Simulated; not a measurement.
# GeF (doublet): one geometry, many settings

Aim: run GeF (doublet) at one geometry under a spread of methods and options, and see what each costs and gives.

The runs use an electronic-structure code, Gaussian basis; the settings change from run to run.

19 further runs of the same task are left out: 6 for a known fault of the program, 7 that didn't finish, 6 set aside as unsound or not needed.

## 1. The system

The geometry is a PBE0/def2-TZVP stationary point (not a proven minimum) of the parent state, kept for this charge and spin. No spin-orbit coupling is included. The filled d shell of Ge may be among the frozen orbitals whatever the setting's name suggests; the logs give the count.

2 atoms, charge 0, spin multiplicity 2.

Atoms are counted from 1 here; the program's logs count them from 0.

Bond lengths: Ge1–F2 1.762 Å.

## 2. CCSD(T) on UHF/def2-mTZVP

Contents of in.yaml:

```yaml
crystal:
  periodic: [false, false, false]
  atoms:
    - {symbol: Ge, position_ang: [0.000000, 0.000000, 0.000000]}
    - {symbol: F, position_ang: [0.000000, 0.000000, 1.762500]}
basis:
  gaussian: {orbitals: def2-mTZVP}
magnetization: {spin_polarized: true, initial_magnetization: 1}
correlation: {method: ccsd_t, electrons: valence}
scf: {lower_state_search: off}
```

The run is started by

```console
> dft run in.yaml --threads 1 --pin off --events-out ev --progress --plain --max-ram 2393MiB
```

Standard output (excerpt; [...] marks lines left out):

```text
Functional definition: HF
  name "HF"
  cite "Fock, Z. Phys. 61, 126 (1930) doi:10.1007/BF01340294"
  parent pbe
[...]
484 factors; integrals over basis functions are off by at most 1.2e-3 eV
[...]
mean field -59180.67885972 eV, -2174.8498339898 hartree, gradient 2.7e-6 eV, S^2 0.762188; 0 other end points of the search recorded, 0 dependent functions left out
10 core orbitals not correlated: weight in the atoms' cores, before any rotation towards them, 1.000 or more for the frozen orbitals, at most 0.000 for the correlated occupied ones
reference -59180.67885972 eV, -2174.8498339898 hartree; 11, 10 occupied and 34, 35 virtual orbitals, 484 factors
second order -10.23540514 eV of doubles, -0.00000000 eV of singles
cycle   1  -9.86421465 eV  change    3.7e-1 eV  update   1.0e-1
[...]
cycle  10  -10.29804708 eV  change   -4.0e-6 eV  update   9.5e-6
perturbative correction -0.32004830 eV, -0.0117615580 hartree
Total energy: -59191.29695510 eV, -2175.2400417978 hartree
Checks for a lower state left out: stability, starts, cluster_reference, orbital_swaps, neighbouring_geometries, increment
```

Wall time 1.5 s (1 thread of Arm Neoverse V2, shared host).

From the report: ⟨S²⟩ of the determinant 0.762 (pure doublet: 0.75); correlation -10.6181 eV; T1 0.016; largest double amplitude 0.08.

## 3. CCSD(T) on UHF/STO-3G

Contents of in.yaml:

```yaml
crystal:
  periodic: [false, false, false]
  atoms:
    - {symbol: Ge, position_ang: [0.000000, 0.000000, 0.000000]}
    - {symbol: F, position_ang: [0.000000, 0.000000, 1.762500]}
basis:
  gaussian: {orbitals: STO-3G}
magnetization: {spin_polarized: true, initial_magnetization: 1}
correlation: {method: ccsd_t, electrons: outside_noble_gas}
scf: {lower_state_search: off}
output: {forces: true}
```

Same command.

Standard output (excerpt; [...] marks lines left out):

```text
Functional definition: HF
  name "HF"
  cite "Fock, Z. Phys. 61, 126 (1930) doi:10.1007/BF01340294"
  parent pbe
[...]
245 factors; integrals over basis functions are off by at most 3.0e-5 eV
[...]
mean field -58496.82752331 eV, -2149.7187609079 hartree, gradient 1.2e-6 eV, S^2 0.753091; 0 other end points of the search recorded, 0 dependent functions left out
15 core orbitals not correlated, not the lowest: weight in the atoms' cores, before any rotation towards them, 0.855 or more for the frozen orbitals, at most 0.194 for the correlated occupied ones
reference -58496.82752331 eV, -2149.7187609079 hartree; 6, 5 occupied and 2, 3 virtual orbitals, 245 factors
second order -1.20139825 eV of doubles, -0.00000000 eV of singles
cycle   1  -1.24498547 eV  change   -4.4e-2 eV  update   1.1e-1
[...]
cycle  14  -1.48978690 eV  change   -3.6e-7 eV  update   3.9e-7
perturbative correction -0.18762830 eV, -0.0068952130 hartree
[...]
Total energy: -58498.50493851 eV, -2149.7804047795 hartree
Atom 0 at     0.000000     0.000000     0.000000 Å, force    -0.000000    -0.000000     2.089216 eV/Å
Atom 1 at     0.000000     0.000000     1.762500 Å, force    -0.000000     0.000000    -2.089216 eV/Å
Dipole moment:    -0.000000     0.000000     0.004555 e Å
Checks for a lower state left out: starts, cluster_reference, orbital_swaps, neighbouring_geometries, increment
```

Wall time 0.3 s (1 thread of Arm Neoverse V2, shared host).

From the report: ⟨S²⟩ of the determinant 0.753 (pure doublet: 0.75); correlation -1.6774 eV; T1 0.030; largest double amplitude 0.09.

## 4. MP2 on UHF/cc-pVDZ

Contents of in.yaml:

```yaml
crystal:
  periodic: [false, false, false]
  atoms:
    - {symbol: Ge, position_ang: [0.000000, 0.000000, 0.000000]}
    - {symbol: F, position_ang: [0.000000, 0.000000, 1.762500]}
basis:
  gaussian: {orbitals: cc-pVDZ}
magnetization: {spin_polarized: true, initial_magnetization: 1}
correlation: {method: mp2, electrons: all}
```

Launched as before.

Standard output:

```text
Functional definition: HF
  name "HF"
  cite "Fock, Z. Phys. 61, 126 (1930) doi:10.1007/BF01340294"
  parent pbe
  exchange = exact_x
  correlation = 0
460 factors; integrals over basis functions are off by at most 9.2e-4 eV
mean field evaluation 1: about -59177.1824 eV, gradient 1.9e1 eV
mean field evaluation 2: about -59177.1863 eV, gradient 1.9e1 eV
mean field evaluation 4: about -59178.7124 eV, gradient 1.3e0 eV
mean field evaluation 8: about -59178.7409 eV, gradient 1.4e-3 eV
mean field evaluation 16: about -59178.7409 eV, gradient 1.1e-5 eV
mean field -59178.74087588 eV, -2174.7786143972 hartree, gradient 2.9e-6 eV, S^2 0.763569; 2 other end points of the search recorded, 0 dependent functions left out
reference -59178.74087588 eV, -2174.7786143972 hartree; 21, 20 occupied and 20, 21 virtual orbitals, 460 factors
second order -7.38594126 eV of doubles, -0.00000000 eV of singles
Total energy: -59186.12681713 eV, -2175.0500427320 hartree
```

Run time: 0.57 s. Hardware: 1 thread of Arm Neoverse V2, shared host.

From the report: ⟨S²⟩ of the determinant 0.764 (pure doublet: 0.75).

## 5. CCSD on UHF/6-31G*

Contents of in.yaml:

```yaml
crystal:
  periodic: [false, false, false]
  atoms:
    - {symbol: Ge, position_ang: [0.000000, 0.000000, 0.000000]}
    - {symbol: F, position_ang: [0.000000, 0.000000, 1.762500]}
basis:
  gaussian: {orbitals: "6-31G*"}
magnetization: {spin_polarized: true, initial_magnetization: 1}
correlation: {method: ccsd, electrons: outside_noble_gas}
accuracy: high
scf: {omitted_lower_state_checks: [cluster_reference]}
```

Launched as before.

Standard output (excerpt; [...] marks lines left out):

```text
Functional definition: HF
  name "HF"
  cite "Fock, Z. Phys. 61, 126 (1930) doi:10.1007/BF01340294"
  parent pbe
[...]
808 factors; integrals over basis functions are off by at most 4.6e-9 eV
[...]
mean field -59171.69837839 eV, -2174.5198073880 hartree, gradient 8.1e-8 eV, S^2 0.762603; 2 other end points of the search recorded, 0 dependent functions left out
15 core orbitals not correlated: weight in the atoms' cores, before any rotation towards them, 0.952 or more for the frozen orbitals, at most 0.053 for the correlated occupied ones
reference -59171.69837839 eV, -2174.5198073880 hartree; 6, 5 occupied and 29, 30 virtual orbitals, 808 factors
second order -6.31355548 eV of doubles, -0.00000000 eV of singles
cycle   1  -6.33768353 eV  change   -2.4e-2 eV  update   9.4e-2
[...]
cycle  22  -6.64559197 eV  change   3.5e-10 eV  update  7.0e-10
Total energy: -59178.34397036 eV, -2174.7640283884 hartree
Checks for a lower state left out: cluster_reference
```

It took 1.6 s on 1 thread of Arm Neoverse V2, shared host.

From the report: ⟨S²⟩ of the determinant 0.763 (pure doublet: 0.75); correlation -6.6456 eV; T1 0.022; largest double amplitude 0.08.

## 6. CCSD(T) on UHF/cc-pVDZ

Contents of in.yaml:

```yaml
crystal:
  periodic: [false, false, false]
  atoms:
    - {symbol: Ge, position_ang: [0.000000, 0.000000, 0.000000]}
    - {symbol: F, position_ang: [0.000000, 0.000000, 1.762500]}
basis:
  gaussian: {orbitals: cc-pVDZ}
magnetization: {spin_polarized: true, initial_magnetization: 1}
correlation: {method: ccsd_t, electrons: valence}
```

Same command.

Standard output (excerpt; [...] marks lines left out):

```text
Functional definition: HF
  name "HF"
  cite "Fock, Z. Phys. 61, 126 (1930) doi:10.1007/BF01340294"
  parent pbe
[...]
460 factors; integrals over basis functions are off by at most 9.2e-4 eV
[...]
mean field -59178.74087588 eV, -2174.7786143972 hartree, gradient 2.9e-6 eV, S^2 0.763569; 2 other end points of the search recorded, 0 dependent functions left out
10 core orbitals not correlated: weight in the atoms' cores, before any rotation towards them, 1.000 or more for the frozen orbitals, at most 0.000 for the correlated occupied ones
reference -59178.74087588 eV, -2174.7786143972 hartree; 11, 10 occupied and 20, 21 virtual orbitals, 460 factors
second order -7.09153298 eV of doubles, -0.00000000 eV of singles
cycle   1  -7.13574036 eV  change   -4.4e-2 eV  update   9.2e-2
[...]
cycle  10  -7.46127918 eV  change   -6.1e-6 eV  update   1.0e-5
perturbative correction -0.16968457 eV, -0.0062357929 hartree
Total energy: -59186.37183962 eV, -2175.0590471423 hartree
```

Run time: 1.4 s. Hardware: 1 thread of Arm Neoverse V2, shared host.

From the report: ⟨S²⟩ of the determinant 0.764 (pure doublet: 0.75); correlation -7.6310 eV; T1 0.016; largest double amplitude 0.08.

## 7. HF/cc-pVDZ

Edit in.yaml of step 6 so:

```diff
@@ -8,2 +8,4 @@
 magnetization: {spin_polarized: true, initial_magnetization: 1}
-correlation: {method: ccsd_t, electrons: valence}
+hamiltonian: {xc: hf}
+scf: {lower_state_search: off}
+output: {orbitals: {seedname: orbitals}}
```

Same command.

Standard output:

```text
Functional definition: HF
  name "HF"
  cite "Fock, Z. Phys. 61, 126 (1930) doi:10.1007/BF01340294"
  parent pbe
  exchange = exact_x
  correlation = 0
these checks for a lower state are left out or cut short: stability, starts, cluster_reference, orbital_swaps, neighbouring_geometries, increment
460 factors; integrals over basis functions are off by at most 9.2e-4 eV
mean field evaluation 1: about -59177.1824 eV, gradient 1.9e1 eV
mean field evaluation 2: about -59177.1863 eV, gradient 1.9e1 eV
mean field evaluation 4: about -59178.7124 eV, gradient 1.3e0 eV
mean field evaluation 8: about -59178.7409 eV, gradient 1.4e-3 eV
mean field -59178.74087588 eV, -2174.7786143972 hartree, gradient 2.9e-6 eV, S^2 0.763569; 0 other end points of the search recorded, 0 dependent functions left out
reference -59178.74087588 eV, -2174.7786143972 hartree; 21, 20 occupied and 20, 21 virtual orbitals, 460 factors
Total energy: -59178.74087588 eV, -2174.7786143972 hartree
Checks for a lower state left out: stability, starts, cluster_reference, orbital_swaps, neighbouring_geometries, increment
```

Run time: 0.77 s. Hardware: 1 thread of Arm Neoverse V2, shared host.

From the report: ⟨S²⟩ of the determinant 0.764 (pure doublet: 0.75).

## 8. BCCD(T) on ROHF/cc-pVDZ

Contents of in.yaml:

```yaml
crystal:
  periodic: [false, false, false]
  atoms:
    - {symbol: Ge, position_ang: [0.000000, 0.000000, 0.000000]}
    - {symbol: F, position_ang: [0.000000, 0.000000, 1.762500]}
basis:
  gaussian: {orbitals: cc-pVDZ, point_charges: [{charge: 1.00, position_ang: [4.514, 0.380, 0.595]}]}
magnetization: {spin_polarized: false, initial_magnetization: 1}
correlation: {method: bccd_t, electrons: valence}
output: {forces: true}
```

The command is unchanged.

Standard output (excerpt; [...] marks lines left out):

```text
Functional definition: HF
  name "HF"
  cite "Fock, Z. Phys. 61, 126 (1930) doi:10.1007/BF01340294"
  parent pbe
[...]
460 factors; integrals over basis functions are off by at most 9.2e-4 eV
[...]
mean field -59178.75670896 eV, -2174.7791962524 hartree, gradient 2.4e-6 eV, S^2 0.750000; 5 other end points of the search recorded, 0 dependent functions left out
[...]
determinant -59178.75670896 eV, -2174.7791962524 hartree, with singles and doubles -59186.31996760 eV, -2175.0571408806 hartree
determinant -59178.52575472 eV, -2174.7707088406 hartree, with singles and doubles -59186.10600665 eV, -2175.0492779607 hartree
determinant -59178.75670896 eV, -2174.7791962524 hartree, with singles and doubles -59186.32026464 eV, -2175.0571517968 hartree
determinant -59178.52575472 eV, -2174.7707088406 hartree, with singles and doubles -59186.10627483 eV, -2175.0492878163 hartree
10 core orbitals not correlated: weight in the atoms' cores, before any rotation towards them, 1.000 or more for the frozen orbitals, at most 0.000 for the correlated occupied ones
reference -59178.75670896 eV, -2174.7791962524 hartree; 11, 10 occupied and 20, 21 virtual orbitals, 460 factors
second order -7.15195275 eV of doubles, -0.05853592 eV of singles
cycle   1  -7.52976156 eV  change    3.4e-2 eV  update   1.4e-2
[...]
cycle  14  -7.53276055 eV  change   -2.8e-8 eV  update   6.7e-8
perturbative correction -0.21035867 eV, -0.0077305386 hartree
[...]
Total energy: -59186.49982819 eV, -2175.0637506355 hartree
Atom 0 at     0.000000     0.000000     0.000000 Å, force    -0.004766    -0.000401    -0.399115 eV/Å
Atom 1 at     0.000000     0.000000     1.762500 Å, force     0.097888     0.008240     0.373169 eV/Å
Dipole moment:    -0.155793    -0.013115    -0.388732 e Å
```

Run time: 7 s. Hardware: 1 thread of Arm Neoverse V2, shared host.

From the report: correlation -7.7431 eV; largest double amplitude 0.08.

## 9. NEVPT4(SD)(1,3)/STO-3G

Contents of in.yaml:

```yaml
crystal:
  periodic: [false, false, false]
  atoms:
    - {symbol: Ge, position_ang: [0.000000, 0.000000, 0.000000]}
    - {symbol: F, position_ang: [0.000000, 0.000000, 1.762500]}
basis:
  gaussian: {orbitals: STO-3G}
magnetization: {spin_polarized: false, initial_magnetization: 1}
correlation: {method: fic_nevpt4_sd, electrons: outside_noble_gas, active_space: {window: {electrons: 1, orbitals: 3}}}
```

The command is unchanged.

Standard output:

```text
Functional definition: HF
  name "HF"
  cite "Fock, Z. Phys. 61, 126 (1930) doi:10.1007/BF01340294"
  parent pbe
  exchange = exact_x
  correlation = 0
245 factors; integrals over basis functions are off by at most 3.0e-5 eV
mean field evaluation 1: about -58495.3964 eV, gradient 1.5e1 eV
mean field evaluation 2: about -58495.4315 eV, gradient 1.5e1 eV
mean field evaluation 4: about -58496.7849 eV, gradient 1.5e0 eV
mean field evaluation 8: about -58496.8106 eV, gradient 2.3e-2 eV
mean field evaluation 16: about -58496.8106 eV, gradient 9.1e-3 eV
mean field -58496.81058326 eV, -2149.7181383726 hartree, gradient 2.2e-6 eV, S^2 0.750000; 3 other end points of the search recorded, 0 dependent functions left out
reference -58496.81058326 eV, -2149.7181383726 hartree; 21, 20 occupied and 2, 3 virtual orbitals, 245 factors
state -58496.81058326 eV, -2149.7181383726 hartree
state -58496.81058326 eV, -2149.7181383726 hartree; corrected -58498.23097262 eV, -2149.7703367185 hartree
Total energy: -58498.23097262 eV, -2149.7703367185 hartree
```

Wall time 0.8 s (1 thread of Arm Neoverse V2, shared host).

From the report: 1 determinant; active occupations 1.00, 0.00, 0.00.

## 10. CCSD(T) on ROHF/pcseg-2

Contents of in.yaml:

```yaml
crystal:
  periodic: [false, false, false]
  atoms:
    - {symbol: Ge, position_ang: [0.000000, 0.000000, 0.000000]}
    - {symbol: F, position_ang: [0.000000, 0.000000, 1.762500]}
basis:
  gaussian: {orbitals: pcseg-2}
magnetization: {spin_polarized: false, initial_magnetization: 1}
hamiltonian: {pseudopotentials: {relativity: none}}
correlation: {method: ccsd_t, electrons: outside_noble_gas}
accuracy: high
scf: {lower_state_search: off}
output: {forces: true}
```

Same command.

Standard output (excerpt; [...] marks lines left out):

```text
Functional definition: HF
  name "HF"
  cite "Fock, Z. Phys. 61, 126 (1930) doi:10.1007/BF01340294"
  parent pbe
[...]
990 factors; integrals over basis functions are off by at most 4.5e-9 eV
[...]
mean field -59180.93709482 eV, -2174.8593239547 hartree, gradient 2.3e-8 eV, S^2 0.750000; 0 other end points of the search recorded, 0 dependent functions left out
15 core orbitals not correlated: weight in the atoms' cores, before any rotation towards them, 0.932 or more for the frozen orbitals, at most 0.075 for the correlated occupied ones
reference -59180.93709482 eV, -2174.8593239547 hartree; 6, 5 occupied and 52, 53 virtual orbitals, 990 factors
second order -8.70333193 eV of doubles, -0.06162946 eV of singles
cycle   1  -8.70369767 eV  change    6.3e-2 eV  update   9.0e-2
[...]
cycle  22  -9.01785564 eV  change   2.0e-10 eV  update  3.1e-10
perturbative correction -0.29440263 eV, -0.0108190970 hartree
[...]
Total energy: -59190.24935309 eV, -2175.2015431340 hartree
Atom 0 at     0.000000     0.000000     0.000000 Å, force     0.000000    -0.000000     0.116465 eV/Å
Atom 1 at     0.000000     0.000000     1.762500 Å, force    -0.000000     0.000000    -0.116465 eV/Å
Dipole moment:    -0.000000     0.000000    -0.402958 e Å
Checks for a lower state left out: starts, cluster_reference, orbital_swaps, neighbouring_geometries, increment
```

It took 21 s on 1 thread of Arm Neoverse V2, shared host; peak memory 0.46 GiB.

From the report: correlation -9.3123 eV; T1 0.021; largest double amplitude 0.08.

## 11. All runs side by side

Where basis and cores are those of an earlier UCCSDT(Q)/cc-pVDZ run (-59185.9675 eV), and the state is the same kind, the miss against it is given.

```csv
level,correlated,functions,energy (eV),from UCCSDT(Q) (meV),time
CCSD(T) on UHF/def2-mTZVP,valence,55,-59191.2970,,1.5 s
CCSD(T) on UHF/STO-3G,outside noble gas,23,-58498.5049,,0.3 s
MP2 on UHF/cc-pVDZ,all,41,-59186.1268,,0.57 s
CCSD on UHF/6-31G*,outside noble gas,50,-59178.3440,,1.6 s
CCSD(T) on UHF/cc-pVDZ,valence,41,-59186.3718,,1.4 s
HF/cc-pVDZ,,41,-59178.7409,7226.6,0.77 s
BCCD(T) on ROHF/cc-pVDZ (beside a point charge),valence,41,-59186.4998,,7 s
"NEVPT4(SD)(1,3)/STO-3G",outside noble gas,23,-58498.2310,,0.8 s
CCSD(T) on ROHF/pcseg-2,outside noble gas,73,-59190.2494,,21 s
```

## 12. Summary of results

```
quantity                          value
    runs                              9
quickest   CCSD(T) on UHF/STO-3G, 0.3 s
 slowest  CCSD(T) on ROHF/pcseg-2, 21 s
```

What this shows: Total energies in different bases, with other cores or another treatment of relativity can't be set against each other. CCSD(T) on ROHF/pcseg-2 took 70 times as long as CCSD(T) on UHF/STO-3G; the jobs differ in more than the method. Hartree-Fock, CASSCF and CASCI lack dynamic correlation by design.
